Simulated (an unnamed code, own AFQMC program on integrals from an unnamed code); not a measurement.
# WO (quintet): AFQMC on the coupled-cluster ladder, def2-TZVPP

How near does AFQMC come to the top of the ladder for WO (quintet)?

Program: unnamed code, Gaussian basis, and an in-house AFQMC program on its integrals; all values are calculated. Level of theory: def2-TZVPP, frozen cores. These are calculated values, not measurements.

The runs, in order: PBE (unrestricted); r2SCAN (unrestricted); PBE0 (unrestricted); B3LYP (unrestricted); CCSD(T) on UHF; wB97M-V (unrestricted); B2PLYP (unrestricted); CCSDT(Q) on UHF; Phaseless AFQMC, CISD trial on UHF; Phaseless AFQMC, single-determinant trial on UHF.

1 further run of the same task is left out (it didn't finish).

**1. What is computed**

The geometry is a PBE0/def2-TZVP stationary point (not a proven minimum). No spin-orbit coupling is included. Elements past krypton take def2 core potentials.

2 atoms, charge 0, spin multiplicity 5.

Atoms are counted from 1 here; the program's logs count them from 0.

Bond lengths: W1–O2 1.703 Å.

**2. PBE (unrestricted)**

in.yaml reads:

```yaml
crystal:
  periodic: [false, false, false]
  atoms:
    - {symbol: W, position_ang: [0.000000, 0.000000, 0.000000]}
    - {symbol: O, position_ang: [0.000000, 0.000000, 1.703200]}
basis:
  gaussian: {orbitals: def2-TZVPP}
magnetization: {spin_polarized: true, initial_magnetization: 4}
hamiltonian: {xc: {name: PBE}}
output: {orbitals: {seedname: orbitals}}
```

Run with:

```sh
$ dft run in.yaml --threads 1 --pin off --events-out ev --progress --plain --max-ram 5120MiB --backend cpu
```

Output:

```text
Functional definition: PBE
  name "PBE"
  cite "Perdew, Burke & Ernzerhof, Phys. Rev. Lett. 77, 3865 (1996) doi:10.1103/PhysRevLett.77.3865"
  parent pbe
  parameter kappa = 0.804
  parameter beta = 0.06672455060314922
  exchange = pbe_x(kappa = kappa, mu = beta*pi^2/3)
  correlation = pbe_c(beta = beta)
486 factors; their error is unknown
mean field evaluation 1: about -3860.2361 eV, gradient 5.2e1 eV
mean field evaluation 2: about -3658.0192 eV, gradient 1.7e2 eV
mean field evaluation 4: about -3868.6156 eV, gradient 1.9e1 eV
mean field evaluation 8: about -3870.3286 eV, gradient 2.5e-1 eV
mean field evaluation 16: about -3870.3247 eV, gradient 3.2e-5 eV
mean field evaluation 32: about -3868.4415 eV, gradient 1.1e-1 eV
mean field evaluation 64: about -3868.4408 eV, gradient 3.6e-1 eV
mean field -3870.32474083 eV, -142.2318108253 hartree, gradient 5.6e-6 eV, S^2 6.022500; 8 other end points of the search recorded, 0 dependent functions left out
reference -3870.32477857 eV, -142.2318122120 hartree; 13, 9 occupied and 74, 78 virtual orbitals, 486 factors
Total energy: -3870.32477857 eV, -142.2318122120 hartree
```

Run time: 7.5 s. Hardware: 1 thread of AMD EPYC 7R13 (Zen 3), shared host; peak memory 0.73 GiB.

From the report: ⟨S²⟩ of the determinant 6.022 (pure quintet: 6.00).

**3. r2SCAN (unrestricted)**

Changes to in.yaml since step 2:

```diff
@@ -8,3 +8,2 @@
 magnetization: {spin_polarized: true, initial_magnetization: 4}
-hamiltonian: {xc: {name: PBE}}
-output: {orbitals: {seedname: orbitals}}
+hamiltonian: {xc: {name: r2SCAN}}
```

Launched as before.

Output:

```text
Functional definition: r2SCAN
  name "r2SCAN"
  cite "Furness, Kaplan, Ning, Perdew & Sun, J. Phys. Chem. Lett. 11, 8208 (2020) doi:10.1021/acs.jpclett.0c02405"
  cite "Furness, Kaplan, Ning, Perdew & Sun, J. Phys. Chem. Lett. 11, 9248 (2020) doi:10.1021/acs.jpclett.0c03077"
  parent r2scan
  parameter k0 = 0.174
  parameter k1 = 0.065
  parameter a1 = 4.9479
  exchange = r2scan_x(k0 = k0, k1 = k1, a1 = a1)
  correlation = r2scan_c
486 factors; their error is unknown
mean field evaluation 1: about -3862.5857 eV, gradient 4.8e1 eV
mean field evaluation 2: about -3685.9630 eV, gradient 1.6e2 eV
mean field evaluation 4: about -3870.5963 eV, gradient 1.3e1 eV
mean field evaluation 8: about -3871.4410 eV, gradient 1.4e-1 eV
mean field evaluation 16: about -3871.4387 eV, gradient 1.0e-4 eV
mean field evaluation 32: about -3870.2288 eV, gradient 1.9e-5 eV
mean field -3871.43872483 eV, -142.2727489820 hartree, gradient 2.7e-5 eV, S^2 6.035965; 4 other end points of the search recorded, 0 dependent functions left out
reference -3871.43873985 eV, -142.2727495340 hartree; 13, 9 occupied and 74, 78 virtual orbitals, 486 factors
Total energy: -3871.43873985 eV, -142.2727495340 hartree
```

It took 9 s on 1 thread of AMD EPYC 7R13 (Zen 3), shared host; peak memory 0.73 GiB.

From the report: ⟨S²⟩ of the determinant 6.036 (pure quintet: 6.00).

**4. PBE0 (unrestricted)**

Changes to in.yaml since step 3:

```diff
@@ -8,2 +8,3 @@
 magnetization: {spin_polarized: true, initial_magnetization: 4}
-hamiltonian: {xc: {name: r2SCAN}}
+hamiltonian: {xc: {name: PBE0}}
+output: {orbitals: {seedname: orbitals}}
```

Launched as before.

Output:

```text
Functional definition: PBE0
  name "PBE0"
  cite "Adamo & Barone, J. Chem. Phys. 110, 6158 (1999) doi:10.1063/1.478522"
  cite "Perdew, Burke & Ernzerhof, Phys. Rev. Lett. 77, 3865 (1996) doi:10.1103/PhysRevLett.77.3865"
  parent pbe
  parameter a = 0.25
  parameter kappa = 0.804
  parameter beta = 0.06672455060314922
  exchange = (1 - a)*pbe_x(kappa = kappa, mu = beta*pi^2/3) + a*exact_x
  correlation = pbe_c(beta = beta)
551 factors; their error is unknown
mean field evaluation 1: about -3860.8578 eV, gradient 4.5e1 eV
mean field evaluation 2: about -3721.8080 eV, gradient 1.6e2 eV
mean field evaluation 4: about -3868.5050 eV, gradient 6.5e0 eV
mean field evaluation 8: about -3868.7344 eV, gradient 1.2e-1 eV
mean field evaluation 16: about -3868.7492 eV, gradient 1.4e-4 eV
mean field -3868.74923580 eV, -142.1739120832 hartree, gradient 5.6e-5 eV, S^2 6.031656; 1 other end points of the search recorded, 0 dependent functions left out
reference -3868.74926396 eV, -142.1739131182 hartree; 13, 9 occupied and 74, 78 virtual orbitals, 551 factors
Total energy: -3868.74926396 eV, -142.1739131182 hartree
```

It took 2 s on 1 thread of AMD EPYC 7R13 (Zen 3), shared host; peak memory 0.73 GiB.

From the report: ⟨S²⟩ of the determinant 6.032 (pure quintet: 6.00).

**5. B3LYP (unrestricted)**

Changes to in.yaml since step 4:

```diff
@@ -8,3 +8,2 @@
 magnetization: {spin_polarized: true, initial_magnetization: 4}
-hamiltonian: {xc: {name: PBE0}}
-output: {orbitals: {seedname: orbitals}}
+hamiltonian: {xc: {name: B3LYP}}
```

Launched as before.

Output:

```text
Functional definition: B3LYP
  name "B3LYP"
  cite "Stephens, Devlin, Chabalowski & Frisch, J. Phys. Chem. 98, 11623 (1994) doi:10.1021/j100096a001"
  cite "Becke, Phys. Rev. A 38, 3098 (1988) doi:10.1103/PhysRevA.38.3098"
  cite "Lee, Yang & Parr, Phys. Rev. B 37, 785 (1988) doi:10.1103/PhysRevB.37.785"
  cite "Vosko, Wilk & Nusair, Can. J. Phys. 58, 1200 (1980) doi:10.1139/p80-159"
  parameter a0 = 0.2
  parameter ax = 0.72
  parameter ac = 0.81
  exchange = (1 - a0 - ax)*slater_x + ax*b88_x + a0*exact_x
  correlation = (1 - ac)*vwn_rpa_c + ac*lyp_c
531 factors; their error is unknown
mean field evaluation 1: about -3862.7559 eV, gradient 4.9e1 eV
mean field evaluation 2: about -3694.9883 eV, gradient 1.6e2 eV
mean field evaluation 4: about -3871.3052 eV, gradient 8.4e0 eV
mean field evaluation 8: about -3871.6610 eV, gradient 8.4e-2 eV
mean field evaluation 16: about -3871.6720 eV, gradient 6.1e-5 eV
mean field -3871.67196026 eV, -142.2813202259 hartree, gradient 5.7e-5 eV, S^2 6.017349; 2 other end points of the search recorded, 0 dependent functions left out
reference -3871.67213881 eV, -142.2813267877 hartree; 13, 9 occupied and 74, 78 virtual orbitals, 531 factors
Total energy: -3871.67213881 eV, -142.2813267877 hartree
```

Run time: 3 s. Hardware: 1 thread of AMD EPYC 7R13 (Zen 3), shared host; peak memory 0.73 GiB.

From the report: ⟨S²⟩ of the determinant 6.017 (pure quintet: 6.00).

**6. CCSD(T) on UHF**

Changes to in.yaml since step 5:

```diff
@@ -8,2 +8,2 @@
 magnetization: {spin_polarized: true, initial_magnetization: 4}
-hamiltonian: {xc: {name: B3LYP}}
+correlation: {method: ccsd_t, electrons: outside_noble_gas, hamiltonian_folder: ham}
```

Run with:

```sh
$ dft run in.yaml --threads 1 --pin off --events-out ev --progress --plain --max-ram 15360MiB --backend cuda --devices 0, --max-vram 18GiB
```

Output:

```text
Functional definition: HF
  name "HF"
  cite "Fock, Z. Phys. 61, 126 (1930) doi:10.1007/BF01340294"
  parent pbe
  exchange = exact_x
  correlation = 0
580 factors; integrals over basis functions are off by at most 7.3e-4 eV
mean field evaluation 1: about -3838.6231 eV, gradient 3.3e1 eV
mean field evaluation 2: about -3838.6346 eV, gradient 3.3e1 eV
mean field evaluation 4: about -3843.2235 eV, gradient 4.1e0 eV
mean field evaluation 8: about -3843.7643 eV, gradient 7.8e-1 eV
mean field evaluation 16: about -3843.8324 eV, gradient 1.2e-3 eV
mean field evaluation 32: about -3838.9072 eV, gradient 4.1e0 eV
mean field evaluation 64: about -3842.9856 eV, gradient 2.8e-6 eV
mean field evaluation 96: about -3843.8338 eV, gradient 2.5e-1 eV
mean field evaluation 128: about -3839.2466 eV, gradient 1.4e0 eV
mean field evaluation 160: about -3843.8324 eV, gradient 5.6e-4 eV
mean field evaluation 192: about -3842.1908 eV, gradient 5.7e-2 eV
mean field evaluation 224: about -3842.1909 eV, gradient 8.6e-4 eV
mean field evaluation 256: about -3840.5660 eV, gradient 8.5e0 eV
mean field evaluation 288: about -3840.9238 eV, gradient 3.4e-2 eV
mean field evaluation 320: about -3840.8940 eV, gradient 1.4e-3 eV
mean field evaluation 352: about -3839.5459 eV, gradient 1.1e-3 eV
mean field evaluation 384: about -3841.0876 eV, gradient 4.7e-1 eV
mean field evaluation 416: about -3840.6404 eV, gradient 3.6e-3 eV
mean field evaluation 448: about -3840.2940 eV, gradient 2.3e-1 eV
mean field evaluation 480: about -3840.3032 eV, gradient 1.9e-3 eV
mean field evaluation 512: about -3839.6321 eV, gradient 6.1e-2 eV
mean field evaluation 544: about -3839.5212 eV, gradient 3.3e0 eV
mean field evaluation 576: about -3839.6333 eV, gradient 4.6e-2 eV
mean field evaluation 608: about -3839.6733 eV, gradient 3.4e0 eV
mean field evaluation 640: about -3842.9856 eV, gradient 2.3e-2 eV
mean field evaluation 672: about -3839.3024 eV, gradient 1.2e-1 eV
mean field evaluation 704: about -3839.1413 eV, gradient 3.4e-3 eV
mean field evaluation 736: about -3839.1539 eV, gradient 9.0e-1 eV
mean field evaluation 768: about -3839.0152 eV, gradient 4.5e-2 eV
mean field evaluation 800: about -3839.3085 eV, gradient 1.2e-1 eV
mean field evaluation 832: about -3839.2421 eV, gradient 1.4e0 eV
mean field evaluation 864: about -3843.8322 eV, gradient 3.2e-2 eV
mean field evaluation 896: about -3841.8327 eV, gradient 2.8e0 eV
mean field evaluation 928: about -3839.1997 eV, gradient 1.7e1 eV
mean field evaluation 960: about -3840.9239 eV, gradient 2.6e-3 eV
mean field evaluation 992: about -3839.3662 eV, gradient 1.0e0 eV
mean field -3843.83238497 eV, -141.2582347044 hartree, gradient 1.7e-6 eV, S^2 6.187284; 14 other end points of the search recorded, 0 dependent functions left out
determinant -3843.83238497 eV, -141.2582347044 hartree, with singles and doubles -3853.69437037 eV, -141.6206559833 hartree
determinant -3842.98557446 eV, -141.2271149924 hartree, with singles and doubles -3852.67785108 eV, -141.5832995883 hartree
determinant -3842.19090670 eV, -141.1979114908 hartree, with singles and doubles -3851.95261110 eV, -141.5566475108 hartree
determinant -3841.07156485 eV, -141.1567764366 hartree, with singles and doubles -3850.94242400 eV, -141.5195238193 hartree
determinant -3840.92387779 eV, -141.1513490371 hartree, with singles and doubles -3850.48063632 eV, -141.5025534352 hartree
determinant -3840.89395178 eV, -141.1502492765 hartree, with singles and doubles -3850.36218461 eV, -141.4982004151 hartree
determinant -3840.64035163 eV, -141.1409296427 hartree, with singles and doubles -3849.57216969 eV, -141.4691679024 hartree
5 core orbitals not correlated: weight in the atoms' cores, before any rotation towards them, 0.968 or more for the frozen orbitals, at most 0.027 for the correlated occupied ones
reference -3843.83238497 eV, -141.2582347044 hartree; 8, 4 occupied and 74, 78 virtual orbitals, 580 factors
second order -10.00549260 eV of doubles, -0.00000000 eV of singles
cycle   1  -9.81108301 eV  change   -8.6e-1 eV  update   2.7e-2
cycle   2  -9.85558553 eV  change   -4.5e-2 eV  update   9.0e-3
cycle   3  -9.85275539 eV  change    2.8e-3 eV  update   6.1e-3
cycle   4  -9.86267282 eV  change   -9.9e-3 eV  update   3.1e-3
cycle   5  -9.86552998 eV  change   -2.9e-3 eV  update   1.8e-3
cycle   6  -9.86853969 eV  change   -3.0e-3 eV  update   7.6e-4
cycle   7  -9.86874356 eV  change   -2.0e-4 eV  update   2.8e-4
cycle   8  -9.86895243 eV  change   -2.1e-4 eV  update   1.2e-4
cycle   9  -9.86899241 eV  change   -4.0e-5 eV  update   5.8e-5
cycle  10  -9.86897838 eV  change    1.4e-5 eV  update   2.9e-5
cycle  11  -9.86898969 eV  change   -1.1e-5 eV  update   1.3e-5
cycle  12  -9.86899684 eV  change   -7.1e-6 eV  update   5.5e-6
perturbative correction -0.59393457 eV, -0.0218266927 hartree
Total energy: -3854.29531637 eV, -141.6427403414 hartree
```

Run time: 25 s. Hardware: 1 × NVIDIA H100 80GB HBM3 with 1 thread of AMD EPYC 7R13 (Zen 3), shared host; peak host memory 0.83 GiB.

From the report: ⟨S²⟩ of the determinant 6.187 (pure quintet: 6.00); correlation -10.4629 eV; T1 0.044; largest double amplitude 0.07.

This run also writes the integrals to the folder ham.

**7. wB97M-V (unrestricted)**

Changes to in.yaml since step 6:

```diff
@@ -8,2 +8,3 @@
 magnetization: {spin_polarized: true, initial_magnetization: 4}
-correlation: {method: ccsd_t, electrons: outside_noble_gas, hamiltonian_folder: ham}
+hamiltonian: {xc: {name: wB97M-V}}
+output: {orbitals: {seedname: orbitals}}
```

Run with:

```sh
$ dft run in.yaml --threads 1 --pin off --events-out ev --progress --plain --max-ram 5120MiB --backend cpu
```

Output:

```text
Functional definition: wB97M-V
  name "wB97M-V"
  cite "Mardirossian & Head-Gordon, J. Chem. Phys. 144, 214110 (2016) doi:10.1063/1.4952647"
  cite "Becke, J. Chem. Phys. 107, 8554 (1997) doi:10.1063/1.475007"
  cite "Vydrov & Van Voorhis, J. Chem. Phys. 133, 244103 (2010) doi:10.1063/1.3521275"
  # Of w^i u^j: cxij and so on, Table III.
  parameter omega = 0.3/bohr
  parameter cx = 0.15
  parameter cx01 = 1.007
  parameter cx10 = 0.259
  parameter css00 = 0.443
  parameter css04 = -1.437
  parameter css10 = -4.535
  parameter css20 = -3.390
  parameter css43 = 4.278
  parameter cos00 = 1.000
  parameter cos10 = 1.358
  parameter cos20 = 2.924
  parameter cos21 = -8.812
  parameter cos60 = -1.390
  parameter cos61 = 9.142
  parameter b = 6.0
  parameter c = 0.01
  gx(w, u) = 1 - cx + cx01*u + cx10*w
  gss(w, u) = css00 + css04*u^4 + css10*w + css20*w^2 + css43*w^4*u^3
  gos(w, u) = cos00 + cos10*w + (cos20 + cos21*u)*w^2 + (cos60 + cos61*u)*w^6
  exchange = spin_sum(e_x_unif_sr(omega)*gx(b97_w, b97_u_x)) + cx*exact_x_sr(omega) + exact_x_lr(omega)
  correlation = spin_sum(e_c_pw_mod_same_spin*gss(b97_w, b97_u_same))
      + integral(e_c_pw_mod_opposite_spin*gos(b97_w_opposite, b97_u_opposite)) + vv10(b, c)
491 factors; their error is unknown
102 factors; integrals over basis functions are off by at most 4.2e-5 eV
mean field evaluation 1: about -3860.8465 eV, gradient 4.3e1 eV
mean field evaluation 2: about -3819.9628 eV, gradient 1.1e2 eV
mean field evaluation 4: about -3867.8486 eV, gradient 2.4e0 eV
mean field evaluation 8: about -3867.9590 eV, gradient 1.3e-1 eV
mean field evaluation 16: about -3867.9671 eV, gradient 9.6e-4 eV
mean field -3867.96709995 eV, -142.1451691210 hartree, gradient 6.1e-5 eV, S^2 6.022751; 1 other end points of the search recorded, 0 dependent functions left out
reference -3867.96713605 eV, -142.1451704474 hartree; 13, 9 occupied and 74, 78 virtual orbitals, 491 factors
Total energy: -3867.96713605 eV, -142.1451704474 hartree
```

Wall time 8 s (1 thread of AMD EPYC 7R13 (Zen 3), shared host); peak memory 0.73 GiB.

From the report: ⟨S²⟩ of the determinant 6.023 (pure quintet: 6.00).

**8. B2PLYP (unrestricted)**

Changes to in.yaml since step 7:

```diff
@@ -8,3 +8,3 @@
 magnetization: {spin_polarized: true, initial_magnetization: 4}
-hamiltonian: {xc: {name: wB97M-V}}
-output: {orbitals: {seedname: orbitals}}
+hamiltonian: {xc: {name: B2PLYP}}
+correlation: {electrons: outside_noble_gas}
```

Launched as before.

Output:

```text
Functional definition: B2PLYP
  name "B2PLYP"
  cite "Grimme, J. Chem. Phys. 124, 034108 (2006) doi:10.1063/1.2148954"
  cite "Becke, Phys. Rev. A 38, 3098 (1988) doi:10.1103/PhysRevA.38.3098"
  cite "Lee, Yang & Parr, Phys. Rev. B 37, 785 (1988) doi:10.1103/PhysRevB.37.785"
  parameter a = 0.53
  parameter c = 0.27
  exchange = (1 - a)*b88_x + a*exact_x
  correlation = (1 - c)*lyp_c + c*(mp2_os + mp2_ss)
580 factors; integrals over basis functions are off by at most 7.3e-4 eV
mean field evaluation 1: about -3854.3406 eV, gradient 4.1e1 eV
mean field evaluation 2: about -3854.4482 eV, gradient 4.1e1 eV
mean field evaluation 4: about -3860.7373 eV, gradient 5.4e0 eV
mean field evaluation 8: about -3861.0297 eV, gradient 7.6e-1 eV
mean field evaluation 16: about -3861.0583 eV, gradient 1.1e-2 eV
mean field evaluation 32: about -3860.9646 eV, gradient 1.8e0 eV
mean field evaluation 64: about -3855.9631 eV, gradient 8.8e-1 eV
mean field -3861.05828376 eV, -141.8912748090 hartree, gradient 4.0e-6 eV, S^2 6.036941; 2 other end points of the search recorded, 0 dependent functions left out
5 core orbitals not correlated: weight in the atoms' cores, before any rotation towards them, 0.981 or more for the frozen orbitals, at most 0.015 for the correlated occupied ones
reference -3861.05839574 eV, -141.8912789240 hartree; 8, 4 occupied and 74, 78 virtual orbitals, 580 factors
second order -13.38798237 eV of doubles, -0.00000000 eV of singles
Total energy: -3864.67315098 eV, -142.0241187290 hartree
```

Run time: 5.5 s. Hardware: 1 thread of AMD EPYC 7R13 (Zen 3), shared host; peak memory 0.73 GiB.

From the report: ⟨S²⟩ of the determinant 6.037 (pure quintet: 6.00).

(Part 1 of 2 ends here.)
